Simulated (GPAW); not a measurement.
# InPt (R-3m) in GPAW: single point with PBEsol

Aim: the single point of InPt with PBEsol.

All numbers are computed with GPAW 26.7.0; they aren't measurements. Logs are shortened: lines on timing, memory, paths and dates and some standing lists are left out, and cuts for length are marked. The log counts tension as positive stress, the text compression.

### 1 The undisturbed crystal

It takes space group R-3m (No. 166, trigonal). Conventional cell: a = 3.165 Å, b = 3.165 Å, c = 12.986 Å, α = 90.00°, β = 90.00°, γ = 120.00°. Around Pt (site symmetry -3m) lie 6 In at 2.83 Å and 6 Pt at 3.16 Å. In (site symmetry -3m) has 6 Pt at 2.83 Å and 6 In at 3.16 Å as nearest neighbours.

The cell comes from a database or a generator and needn't be the stable form of this composition.

### 2 Single point, PBEsol (atoms moved at random, drawn with an rms of 0.05 Å)

run.py

```python
from ase import Atoms
from ase.dft.bandgap import bandgap
from ase.io import write
from ase.units import GPa
from ase.parallel import parprint
from gpaw import GPAW, PW, setup_paths

setup_paths.insert(0, '.')

atoms = Atoms(['Pt', 'In'],
              cell=[[1.5824430615, 0.9136239275, 4.3286344515],
                    [-1.5824430615, 0.9136239275, 4.3286344515],
                    [0.0, -1.8272478551, 4.3286344515]],
              scaled_positions=[[-0.030139, 0.021381, 0.007629],
                                [0.477255, 0.519982, 0.506354]],
              pbc=True)

calc = GPAW(mode=PW(600),
            xc='PBEsol',
            kpts={'size': (10, 10, 10), 'gamma': True},
            occupations={'name': 'fermi-dirac', 'width': 0.05},
            nbands=26,
            convergence={'density': 1e-05, 'energy': 1e-05},
            maxiter=150,
            txt='gpaw.txt')
atoms.calc = calc
energy = atoms.get_potential_energy()
forces = atoms.get_forces()
stress = atoms.get_stress()
calc.write('gs.gpw')
write('result.traj', atoms)
parprint(f'Energy: {energy:.6f} eV')
parprint('Forces (eV/A):')
parprint(forces.round(4))
parprint('Stress (GPa):', (stress / GPa).round(3))
parprint('Fermi level:', round(calc.get_fermi_level(), 4), 'eV')
parprint(f'Gap: {bandgap(calc)[0]:.4f} eV, direct: {bandgap(calc, direct=True)[0]:.4f} eV')
```

Potentials or basis: PAW data sets generated in the run's folder for this functional, pw.

Command:

```console
> gpaw-setup -f PBEsol In Pt
> OMP_NUM_THREADS=1 mpirun -n 4 gpaw python run.py
```

gpaw.txt:

```text
__  _  _
 | _ |_)|_||  |
 |__||  | ||/\| - 26.7.0

Input parameters:
  mode=PW(ecut=600.0),
  convergence={'density': 1e-05, 'energy': 1e-05},
  kpts=MonkhorstPack(size=(10, 10, 10), gamma=True),
  maxiter=150,
  nbands=26,
  occupations=Occupations(name='fermi-dirac', width=0.05),
  xc=XC(name='PBEsol')

Diagonalizing LCAO Hamiltonian
Converting LCAO to pw mode

       In

       Pt

Atoms  # Å, Bohr magnetons
|   | symbol |         x |         y |         z |    initial magnetic moments |
|---|--------|-----------|-----------|-----------|-----------------------------|
| 0 |     Pt | -0.081527 | -0.021942 | -0.004887 | ( 0.0000,  0.0000,  0.0000) |
| 1 |     In | -0.067613 | -0.014135 |  6.508496 | ( 0.0000,  0.0000,  0.0000) |

Unit cell  # Å
| periodic |         x |         y |        z |  lengths |    angles |
|----------|-----------|-----------|----------|----------|-----------|
|      yes |  1.582443 |  0.913624 | 4.328634 | 4.698501 | 39.363752 |
|      yes | -1.582443 |  0.913624 | 4.328634 | 4.698501 | 39.363752 |
|      yes |  0.000000 | -1.827248 | 4.328634 | 4.698501 | 39.363752 |

Number of symmetries: 1
Symmetry operations  # r_c * U_cc + t_c -> r_c
|   | kind |            matrix            |
|---|------|------------------------------|
| 0 |  E   |  1, 0, 0,  0, 1, 0,  0, 0, 1 |

BZ-sampling:
  Number of BZ points: 1000
  Number of IBZ points: 504

  Monkhorst-Pack size: [10, 10, 10]
  Monkhorst-Pack shift: [0.05, 0.05, 0.05]

K-points  # in reciprocal-cell coordinates
|     |                                coordinates |     weight |
|-----|--------------------------------------------|------------|
|   0 | (  0.00000000,   0.00000000,   0.00000000) | 0.00100000 |
|   1 | (  0.00000000,   0.00000000,   0.10000000) | 0.00200000 |
|   2 | (  0.00000000,   0.00000000,   0.20000000) | 0.00200000 |
|   3 | (  0.00000000,   0.00000000,   0.30000000) | 0.00200000 |
|   4 | (  0.00000000,   0.00000000,   0.40000000) | 0.00200000 |
|   5 | (  0.00000000,   0.00000000,   0.50000000) | 0.00100000 |
|   6 | (  0.00000000,   0.10000000,  -0.40000000) | 0.00200000 |
|   7 | (  0.00000000,   0.10000000,  -0.30000000) | 0.00200000 |
|   8 | (  0.00000000,   0.10000000,  -0.20000000) | 0.00200000 |
|   9 | (  0.00000000,   0.10000000,  -0.10000000) | 0.00200000 |
| ... |                                            |            |
| 503 | (  0.50000000,   0.50000000,   0.50000000) | 0.00100000 |

Plane wave coefficients: 1278
Cutoff: 600.0 eV

Spin-components: 1 (collinear spins)
Bands:           26
Projectors:      12
Spin-degeneracy: 2
Datatype:        complex128

Parallelization:
  kpt:    4
  domain: 1
  band:   1

Density:
  Valence electrons: 29.0
  Components: 1
  Grid points: [27 27 27]
  Charge: 0.0  # |e|

Potential:
  Grid points: [27 27 27]

species:
  Pt:
    name:    Platinum
    Z:       78.0
    valence: 16
    core:    62
    charge:  0.0  # [|e|]
    compensation charges:
      type: gauss
      rc: 0.41  # [Å]
      lmax: 2
    cutoffs:
      filter: 2.26  # [Å]
      core: 2.26  # [Å]
    projectors
    | kind |    occ | energy [eV] | rcut [Å] |
    |------|--------|-------------|----------|
    |   6s |  1.000 |      -5.666 |    1.307 |
    |   5p |  6.000 |     -56.073 |    1.371 |
    |   6p |  0.000 |      -0.783 |    1.371 |
    |   5d |  9.000 |      -6.179 |    1.307 |
    |    s |        |      21.545 |    1.307 |
    |    d |        |      21.032 |    1.307 |

    Using partial waves for Pt as LCAO basis

  In:
    name:    Indium
    Z:       49.0
    valence: 13
    core:    36
    charge:  0.0  # [|e|]
    compensation charges:
      type: gauss
      rc: 0.36  # [Å]
      lmax: 2
    cutoffs:
      filter: 2.09  # [Å]
      core: 2.48  # [Å]
    projectors
    | kind |    occ | energy [eV] | rcut [Å] |
    |------|--------|-------------|----------|
    |   5s |  2.000 |      -8.248 |    1.185 |
    |   5p |  1.000 |      -2.521 |    1.244 |
    |   4d | 10.000 |     -18.596 |    1.148 |
    |    s |        |      18.964 |    1.185 |
    |    p |        |      24.691 |    1.244 |
    |    d |        |       8.615 |    1.148 |

    Using partial waves for In as LCAO basis

Reference energy: -660138.200224  # eV

eigensolver:
  PPCG
  Converge bands: occupied
  niter=2

density mixing:
  MSR1-Mixer
  Pratt-step length: 0.05
  Maximum mixing coefficient: 0.75
  Old densities: 10
  SVD Regularization: 0.005
  Good broyden scale: 1.0
  Trust region scale: 1.0
  Backstep threshold: 4.0
  History deletion threshold: 6.0
  Fourier metric: weight=20.0, sigma=0.015

occupation numbers:
  Fermi-Dirac:
    width: 0.0500  # eV

poisson solver:
  ecut: 4800.0  # eV

xc functional:
  name: PBEsol with 2 nearest neighbor stencil

convergence criteria:
[... 6 lines left out ...]
|iter     | |      energy | eigst |  dens |
|---------|-|-------------|-------|-------|
|iter:   1| |  -11.417032 | +0.07 |       |
|iter:   2| |  -11.320113 | -2.40 | -1.29 |
|iter:   3| |  -11.039266 | -2.25 | -1.35 |
|iter:   4| |  -11.024967 | -3.04 | -1.81 |
|iter:   5| |  -11.025078 | -3.58 | -2.22 |
|iter:   6| |  -11.024666 | -4.64 | -2.76 |
|iter:   7| |  -11.024712 | -5.69 | -3.41 |
|iter:   8| |  -11.024722c| -6.44 | -3.91 |
|iter:   9| |  -11.024723c| -7.97c| -4.62 |
|iter:  10| |  -11.024723c| -8.07c| -5.05c|

Converged in 10 steps
Energy contributions relative to reference atoms: (reference = -660138.200224)

Energy contributions:
  Kinetic:          -0.654157
  Coulomb:           0.257384
  Zero:             -0.454046
  External:          0.000000
  Xc:              -10.170323
  Entropy:          -0.007162
  Spinorbit:         0.000000
  ----------------------------
  Free energy:     -11.028304
  Extrapolated:    -11.024723

dipole moment: (9.762387, 5.942944, -14.669831)  # |e|*Ang

Fermi level: 9.653
Eigenvalues  # (at kpt = [0.000, 0.000, 0.000])
| band index |      eig [eV] | occ [0-2] |
|------------|---------------|-----------|
|          0 |       -42.936 |     2.000 |
|        ... |               |           |
|          7 |        -4.600 |     2.000 |
|          8 |        -0.773 |     2.000 |
|          9 |         5.108 |     2.000 |
|         10 |         6.848 |     2.000 |
|         11 |         6.848 |     2.000 |
|         12 |         7.666 |     2.000 |
|         13 |         7.666 |     2.000 |
|         14 |         8.370 |     2.000 |
|         15 |        12.686 |     0.000 |
|         16 |        20.022 |     0.000 |
|         17 |        20.023 |     0.000 |
|         18 |        21.033 |     0.000 |
|         19 |        22.528 |     0.000 |
|         20 |        25.024 |     0.000 |
|         21 |        25.025 |     0.000 |
|         22 |        25.924 |     0.000 |
|        ... |               |           |
|         25 |        31.053 |     0.000 |

No gap
No difference between direct/indirect transitions

Forces  # eV/Ang
|        x |        y |        z |
|----------|----------|----------|
|  0.03048 |  0.01710 |  0.14234 |  # Pt   0
| -0.03049 | -0.01710 | -0.14239 |  # In   1

Stress tensor  # eV/Ang^3
|         x |         y |         z |
|-----------|-----------|-----------|
|  0.043382 |  0.000099 | -0.000123 |
|  0.000099 |  0.043279 | -0.000059 |
| -0.000123 | -0.000059 |  0.046503 |

# Writing to gs.gpw (mode='')
```

Run time: 2 min. Hardware: 4 MPI ranks of Arm Neoverse V2, shared host; peak memory 0.28 GiB.

What came out:

- Free energy: -11.0283 eV
- Pressure: -7.1 GPa
- Largest force: 0.147 eV/Å
- Band gap on the k mesh: none (metal or under the smearing width)

Forces on the atoms (eV/Å):
```
Pt   0.030  0.017  0.142
In  -0.030 -0.017 -0.142
```

Stress tensor (GPa, compression positive):
```
-6.95 -0.02  0.02
-0.02 -6.93  0.01
 0.02  0.01 -7.45
```

Levels at points of the mesh, in eV from the Fermi level:
| k point | band 11 | band 12 | band 13 | band 14 | band 15 | band 16 | band 17 | band 18 | band 19 | band 20 |
| --- | --- | --- | --- | --- | --- | --- | --- | --- | --- | --- |
| (0.00, 0.00, 0.00) | -2.80 | -2.80 | -1.99 | -1.99 | -1.28 | 3.03 | 10.37 | 10.37 | 11.38 | 12.88 |
| (0.00, 0.00, 0.50) | -4.15 | -3.70 | -2.82 | -0.95 | 0.38 | 3.36 | 4.69 | 8.25 | 8.99 | 9.89 |
| (0.00, 0.50, 0.00) | -4.15 | -3.70 | -2.82 | -0.95 | 0.38 | 3.36 | 4.69 | 8.25 | 8.99 | 9.89 |
| (0.00, 0.50, 0.50) | -3.30 | -2.65 | -2.24 | -0.93 | -0.50 | 0.85 | 3.52 | 5.15 | 9.92 | 11.15 |
| (0.50, 0.00, 0.00) | -4.16 | -3.69 | -2.82 | -0.95 | 0.38 | 3.36 | 4.68 | 8.25 | 8.98 | 9.88 |
| (0.50, 0.00, 0.50) | -3.30 | -2.65 | -2.24 | -0.93 | -0.50 | 0.85 | 3.52 | 5.16 | 9.92 | 11.15 |
| (0.50, 0.50, 0.00) | -3.30 | -2.65 | -2.24 | -0.93 | -0.50 | 0.85 | 3.52 | 5.16 | 9.92 | 11.15 |
| (0.50, 0.50, 0.50) | -3.56 | -2.98 | -2.98 | -2.16 | -2.16 | 10.97 | 11.65 | 12.13 | 12.13 | 12.81 |

Caveat: the program warned that so skewed a cell can give wrong results.
